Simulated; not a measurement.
# CH4BFSi: single points with varied inputs, part 2 of 2

Gaussian basis; the settings change from run to run.

**7. LC-wPBE/6-31G**

Set apart from the defaults: high accuracy.

The input, in.yaml:

```yaml
crystal:
  periodic: [false, false, false]
  atoms:
    - {symbol: F, position_ang: [-2.151157, -0.505694, -0.055810]}
    - {symbol: Si, position_ang: [-0.916077, 0.510501, -0.124132]}
    - {symbol: B, position_ang: [0.645491, 0.413171, 0.930293]}
    - {symbol: C, position_ang: [0.713334, -0.661595, -0.094697]}
    - {symbol: H, position_ang: [-1.260237, 1.444376, -1.223227]}
    - {symbol: H, position_ang: [1.489917, 1.124627, 1.364162]}
    - {symbol: H, position_ang: [1.619535, -0.938967, -0.630300]}
    - {symbol: H, position_ang: [-0.048606, -1.443619, -0.222089]}
basis:
  gaussian: {orbitals: 6-31G}
hamiltonian: {xc: {name: LC-wPBE}}
accuracy: high
output: {forces: true}
```

Command:

```console
> dft run in.yaml --threads 2 --pin off --events-out ev --progress --plain --max-ram 4352MiB
```

The log of the run, cut to the lines that bear on the results:

```text
Functional definition: LC-wPBE
  name "LC-wPBE"
  cite "Vydrov & Scuseria, J. Chem. Phys. 125, 234109 (2006) doi:10.1063/1.2409292"
  cite "Heyd & Scuseria, J. Chem. Phys. 120, 7274 (2004) doi:10.1063/1.1668634"
  cite "Ernzerhof & Perdew, J. Chem. Phys. 109, 3313 (1998) doi:10.1063/1.476928"
  cite "Perdew, Burke & Ernzerhof, Phys. Rev. Lett. 77, 3865 (1996) doi:10.1103/PhysRevLett.77.3865"
  parent pbe
[...]
1201 factors; integrals over basis functions are off by at most 3.5e-9 eV
434 factors; integrals over basis functions are off by at most 1.8e-9 eV
[...]
mean field -12363.76705315 eV, -454.3600587409 hartree, gradient 9.4e-8 eV, S^2 0.000000; 0 other end points of the search recorded, 0 dependent functions left out
[...]
reference -12363.76705315 eV, -454.3600587409 hartree; 19, 19 occupied and 29, 29 virtual orbitals, 1201 factors
Total energy: -12363.76705315 eV, -454.3600587409 hartree
Atom 0 at    -2.151157    -0.505694    -0.055810 Å, force    -2.717648    -2.321790     0.200661 eV/Å
Atom 1 at    -0.916077     0.510501    -0.124132 Å, force     2.118563     2.831327    -0.452230 eV/Å
Atom 2 at     0.645491     0.413171     0.930293 Å, force     0.455942    -0.037369     0.362449 eV/Å
Atom 3 at     0.713334    -0.661595    -0.094697 Å, force     0.151471    -0.405852    -0.268270 eV/Å
Atom 4 at    -1.260237     1.444376    -1.223227 Å, force    -0.060362     0.157548    -0.101270 eV/Å
Atom 5 at     1.489917     1.124627     1.364162 Å, force    -0.097464    -0.015602     0.026757 eV/Å
Atom 6 at     1.619535    -0.938967    -0.630300 Å, force    -0.064642     0.133825     0.030656 eV/Å
Atom 7 at    -0.048606    -1.443619    -0.222089 Å, force     0.214140    -0.342087     0.201247 eV/Å
Dipole moment:     0.178785     0.179540    -0.186986 e Å
```

Wall time 3.4 s (2 threads of Arm Neoverse V1, shared host).

Largest force 3.580 eV/Å, dipole 1.51 D.

**8. B2PLYP/def2-mTZVPP**

Options: charge -1, multiplicity 2, atoms shaken by 0.08 Å, density fitting with cc-pVTZ-jkfit, relativity set to none.

The input, in.yaml:

```yaml
crystal:
  periodic: [false, false, false]
  atoms:
    - {symbol: F, position_ang: [-2.020356, -0.255889, -0.026169]}
    - {symbol: Si, position_ang: [-0.736266, 0.364419, -0.146518]}
    - {symbol: B, position_ang: [0.715027, 0.456021, 1.024391]}
    - {symbol: C, position_ang: [0.779936, -0.689578, -0.160644]}
    - {symbol: H, position_ang: [-1.274480, 1.390482, -1.176342]}
    - {symbol: H, position_ang: [1.513813, 1.148603, 1.264460]}
    - {symbol: H, position_ang: [1.538354, -0.928119, -0.505308]}
    - {symbol: H, position_ang: [-0.003898, -1.500541, -0.093040]}
basis:
  gaussian: {orbitals: def2-mTZVPP, fitting: {mean_field: cc-pVTZ-jkfit}}
total_charge: -1
magnetization: {spin_polarized: true, initial_magnetization: 1}
hamiltonian: {xc: {name: B2PLYP}, pseudopotentials: {relativity: none}}
output: {forces: true}
```

The command is unchanged.

The log of the run, cut to the lines that bear on the results:

```text
Functional definition: B2PLYP
  name "B2PLYP"
  cite "Grimme, J. Chem. Phys. 124, 034108 (2006) doi:10.1063/1.2148954"
  cite "Becke, Phys. Rev. A 38, 3098 (1988) doi:10.1103/PhysRevA.38.3098"
  cite "Lee, Yang & Parr, Phys. Rev. B 37, 785 (1988) doi:10.1103/PhysRevB.37.785"
[...]
478 factors; integrals over basis functions are off by at most 2.6e-1 eV
[...]
mean field -12359.15940959 eV, -454.1907309632 hartree, gradient 2.9e-6 eV, S^2 0.757133; 0 other end points of the search recorded, 0 dependent functions left out
8 core orbitals not correlated: weight in the atoms' cores, before any rotation towards them, 1.000 or more for the frozen orbitals, at most 0.000 for the correlated occupied ones
reference -12359.15957154 eV, -454.1907369148 hartree; 12, 11 occupied and 89, 90 virtual orbitals, 478 factors
second order -18.38053629 eV of doubles, -0.00000000 eV of singles
[...]
Total energy: -12364.12231634 eV, -454.3731144222 hartree
Atom 0 at    -2.020356    -0.255889    -0.026169 Å, force    -9.621125    -5.765744     1.351870 eV/Å
Atom 1 at    -0.736266     0.364419    -0.146518 Å, force     8.580746     7.500943    -1.714888 eV/Å
Atom 2 at     0.715027     0.456021     1.024391 Å, force    -2.789632    -2.571044    -0.382672 eV/Å
Atom 3 at     0.779936    -0.689578    -0.160644 Å, force   -13.695741     3.442928     6.249204 eV/Å
Atom 4 at    -1.274480     1.390482    -1.176342 Å, force     0.858696    -0.204616    -0.050462 eV/Å
Atom 5 at     1.513813     1.148603     1.264460 Å, force     2.597708     2.051079     0.731314 eV/Å
Atom 6 at     1.538354    -0.928119    -0.505308 Å, force    12.598605    -4.096121    -6.625789 eV/Å
Atom 7 at    -0.003898    -1.500541    -0.093040 Å, force     1.470742    -0.357424     0.441424 eV/Å
Dipole moment:    -0.545963    -0.386153    -0.603080 e Å
```

Run time: 8 s. Hardware: 2 threads of Arm Neoverse V1, shared host; peak memory 0.25 GiB.

Largest force 15.443 eV/Å, ⟨S²⟩ 0.757.

**9. SVWN5/def2-TZVP**

Set apart from the defaults: atoms shaken by 0.15 Å.

The input, in.yaml:

```yaml
crystal:
  periodic: [false, false, false]
  atoms:
    - {symbol: F, position_ang: [-2.348595, -0.529954, -0.098786]}
    - {symbol: Si, position_ang: [-0.917074, 0.345057, -0.065470]}
    - {symbol: B, position_ang: [0.791685, 0.259757, 0.836110]}
    - {symbol: C, position_ang: [0.539179, -0.624025, -0.141178]}
    - {symbol: H, position_ang: [-1.365989, 1.567216, -1.058593]}
    - {symbol: H, position_ang: [1.246620, 1.221136, 1.311008]}
    - {symbol: H, position_ang: [1.664019, -1.044637, -0.405969]}
    - {symbol: H, position_ang: [-0.178700, -1.767314, -0.128615]}
basis:
  gaussian: {orbitals: def2-TZVP}
hamiltonian: {xc: {name: SVWN5}}
output: {forces: true}
```

Same command.

The log of the run, cut to the lines that bear on the results:

```text
Functional definition: SVWN5
  name "SVWN5"
  cite "Dirac, Proc. Camb. Phil. Soc. 26, 376 (1930) doi:10.1017/S0305004100016108"
  cite "Slater, Phys. Rev. 81, 385 (1951) doi:10.1103/PhysRev.81.385"
  cite "Vosko, Wilk & Nusair, Can. J. Phys. 58, 1200 (1980) doi:10.1139/p80-159"
[...]
933 factors; their error is unknown
[...]
mean field -12305.34981774 eV, -452.2132649364 hartree, gradient 3.5e-5 eV, S^2 0.000000; 0 other end points of the search recorded, 0 dependent functions left out
[...]
reference -12305.34985598 eV, -452.2132663417 hartree; 19, 19 occupied and 135, 135 virtual orbitals, 933 factors
Total energy: -12305.34985598 eV, -452.2132663417 hartree
Atom 0 at    -2.348595    -0.529954    -0.098786 Å, force     1.804934     0.452672     0.100538 eV/Å
Atom 1 at    -0.917074     0.345057    -0.065470 Å, force    -4.706183     2.911626    -0.316577 eV/Å
Atom 2 at     0.791685     0.259757     0.836110 Å, force    -2.400539     4.430275     4.444547 eV/Å
Atom 3 at     0.539179    -0.624025    -0.141178 Å, force     4.417136   -10.216633    -4.195186 eV/Å
Atom 4 at    -1.365989     1.567216    -1.058593 Å, force     0.664715    -1.413673     0.677673 eV/Å
Atom 5 at     1.246620     1.221136     1.311008 Å, force     1.063642     0.107036     0.278229 eV/Å
Atom 6 at     1.664019    -1.044637    -0.405969 Å, force    -2.495840     0.219226    -1.040980 eV/Å
Atom 7 at    -0.178700    -1.767314    -0.128615 Å, force     1.652134     3.509471     0.051755 eV/Å
Dipole moment:     0.408899    -0.231265    -0.001135 e Å
```

Run time: 1.4 s. Hardware: 2 threads of Arm Neoverse V1, shared host.

Largest force 11.895 eV/Å, dipole 2.26 D.

**10. B2PLYP/x2c-TZVPPall**

This run has charge -1, multiplicity 2, a grid of angular degree 47.

The input, in.yaml:

```yaml
crystal:
  periodic: [false, false, false]
  atoms:
    - {symbol: F, position_ang: [-2.151157, -0.505694, -0.055810]}
    - {symbol: Si, position_ang: [-0.916077, 0.510501, -0.124132]}
    - {symbol: B, position_ang: [0.645491, 0.413171, 0.930293]}
    - {symbol: C, position_ang: [0.713334, -0.661595, -0.094697]}
    - {symbol: H, position_ang: [-1.260237, 1.444376, -1.223227]}
    - {symbol: H, position_ang: [1.489917, 1.124627, 1.364162]}
    - {symbol: H, position_ang: [1.619535, -0.938967, -0.630300]}
    - {symbol: H, position_ang: [-0.048606, -1.443619, -0.222089]}
basis:
  gaussian: {orbitals: x2c-TZVPPall, final_grid: {core_spheres: 20, valence_spheres: 16, degree: 47}}
total_charge: -1
magnetization: {spin_polarized: true, initial_magnetization: 1}
hamiltonian: {xc: {name: B2PLYP}}
output: {forces: true}
```

Same command.

The log of the run, cut to the lines that bear on the results:

```text
Functional definition: B2PLYP
  name "B2PLYP"
  cite "Grimme, J. Chem. Phys. 124, 034108 (2006) doi:10.1063/1.2148954"
  cite "Becke, Phys. Rev. A 38, 3098 (1988) doi:10.1103/PhysRevA.38.3098"
  cite "Lee, Yang & Parr, Phys. Rev. B 37, 785 (1988) doi:10.1103/PhysRevB.37.785"
[...]
1132 factors; integrals over basis functions are off by at most 9.3e-4 eV
[...]
mean field -12381.44980993 eV, -455.0098880670 hartree, gradient 6.6e-6 eV, S^2 0.760862; 3 other end points of the search recorded, 0 dependent functions left out
8 core orbitals not correlated: weight in the atoms' cores, before any rotation towards them, 1.000 or more for the frozen orbitals, at most 0.000 for the correlated occupied ones
reference -12381.44997245 eV, -455.0098940392 hartree; 12, 11 occupied and 171, 172 virtual orbitals, 1132 factors
second order -21.95646944 eV of doubles, -0.00000000 eV of singles
[...]
Total energy: -12387.37821919 eV, -455.2277530889 hartree
Relativity: scalar
Atom 0 at    -2.151157    -0.505694    -0.055810 Å, force    -1.267062    -0.629903     0.091707 eV/Å
Atom 1 at    -0.916077     0.510501    -0.124132 Å, force     1.775198     1.299870    -0.117607 eV/Å
Atom 2 at     0.645491     0.413171     0.930293 Å, force    -0.438205     0.757129     1.927665 eV/Å
Atom 3 at     0.713334    -0.661595    -0.094697 Å, force    -0.599596    -1.038204    -1.626973 eV/Å
Atom 4 at    -1.260237     1.444376    -1.223227 Å, force    -0.157557    -0.199939    -0.350118 eV/Å
Atom 5 at     1.489917     1.124627     1.364162 Å, force     0.052523     0.103340     0.064255 eV/Å
Atom 6 at     1.619535    -0.938967    -0.630300 Å, force    -0.004749     0.205582    -0.542982 eV/Å
Atom 7 at    -0.048606    -1.443619    -0.222089 Å, force     0.639448    -0.497874     0.554052 eV/Å
Dipole moment:    -0.538761    -0.198438    -0.510502 e Å
```

Wall time 46 s (2 threads of Arm Neoverse V1, shared host); peak memory 0.96 GiB.

Largest force 2.203 eV/Å, ⟨S²⟩ 0.761.

**11. All runs side by side**

```
              level  charge  multiplicity              geometry  functions  energy (eV)   time
        wPBEh/6-31G       0             1  scaled, point charge         48   -12356.202  1.1 s
        B97/cc-pVDZ       0             1                shaken         80   -12369.620  3.6 s
     revPBE/pcseg-2       0             1               relaxed        180   -12372.104  1.9 s
    r2SCAN0/pcseg-2      -1             2                shaken        180   -12370.523  6.5 s
B97M-V/ANO-RCC-VTZP       0             1                scaled        180   -12390.242   16 s
      LC-wPBE/6-31G       0             1               relaxed         48   -12363.767  3.4 s
 B2PLYP/def2-mTZVPP      -1             2                shaken        109   -12364.122    8 s
    SVWN5/def2-TZVP       0             1                shaken        154   -12305.350  1.4 s
B2PLYP/x2c-TZVPPall      -1             2               relaxed        191   -12387.378   46 s
```

**12. Results**

This closing draws on all 2 parts.

```
                                         quantity                      value
                                             runs                          9
                                         quickest         wPBEh/6-31G, 1.1 s
                                          slowest  B2PLYP/x2c-TZVPPall, 46 s
spread of total energies, same state and geometry                     8.3 eV
```

Run time spans a factor of 44, from wPBEh/6-31G to B2PLYP/x2c-TZVPPall. The jobs differ in tasks and options as well as level. At the PBE0-D4/def2-TZVP geometry and in the same state, runs without warnings or point charges leave forces up to 3.58 eV/Å (LC-wPBE/6-31G), against 11.9 eV/Å where the atoms were moved.
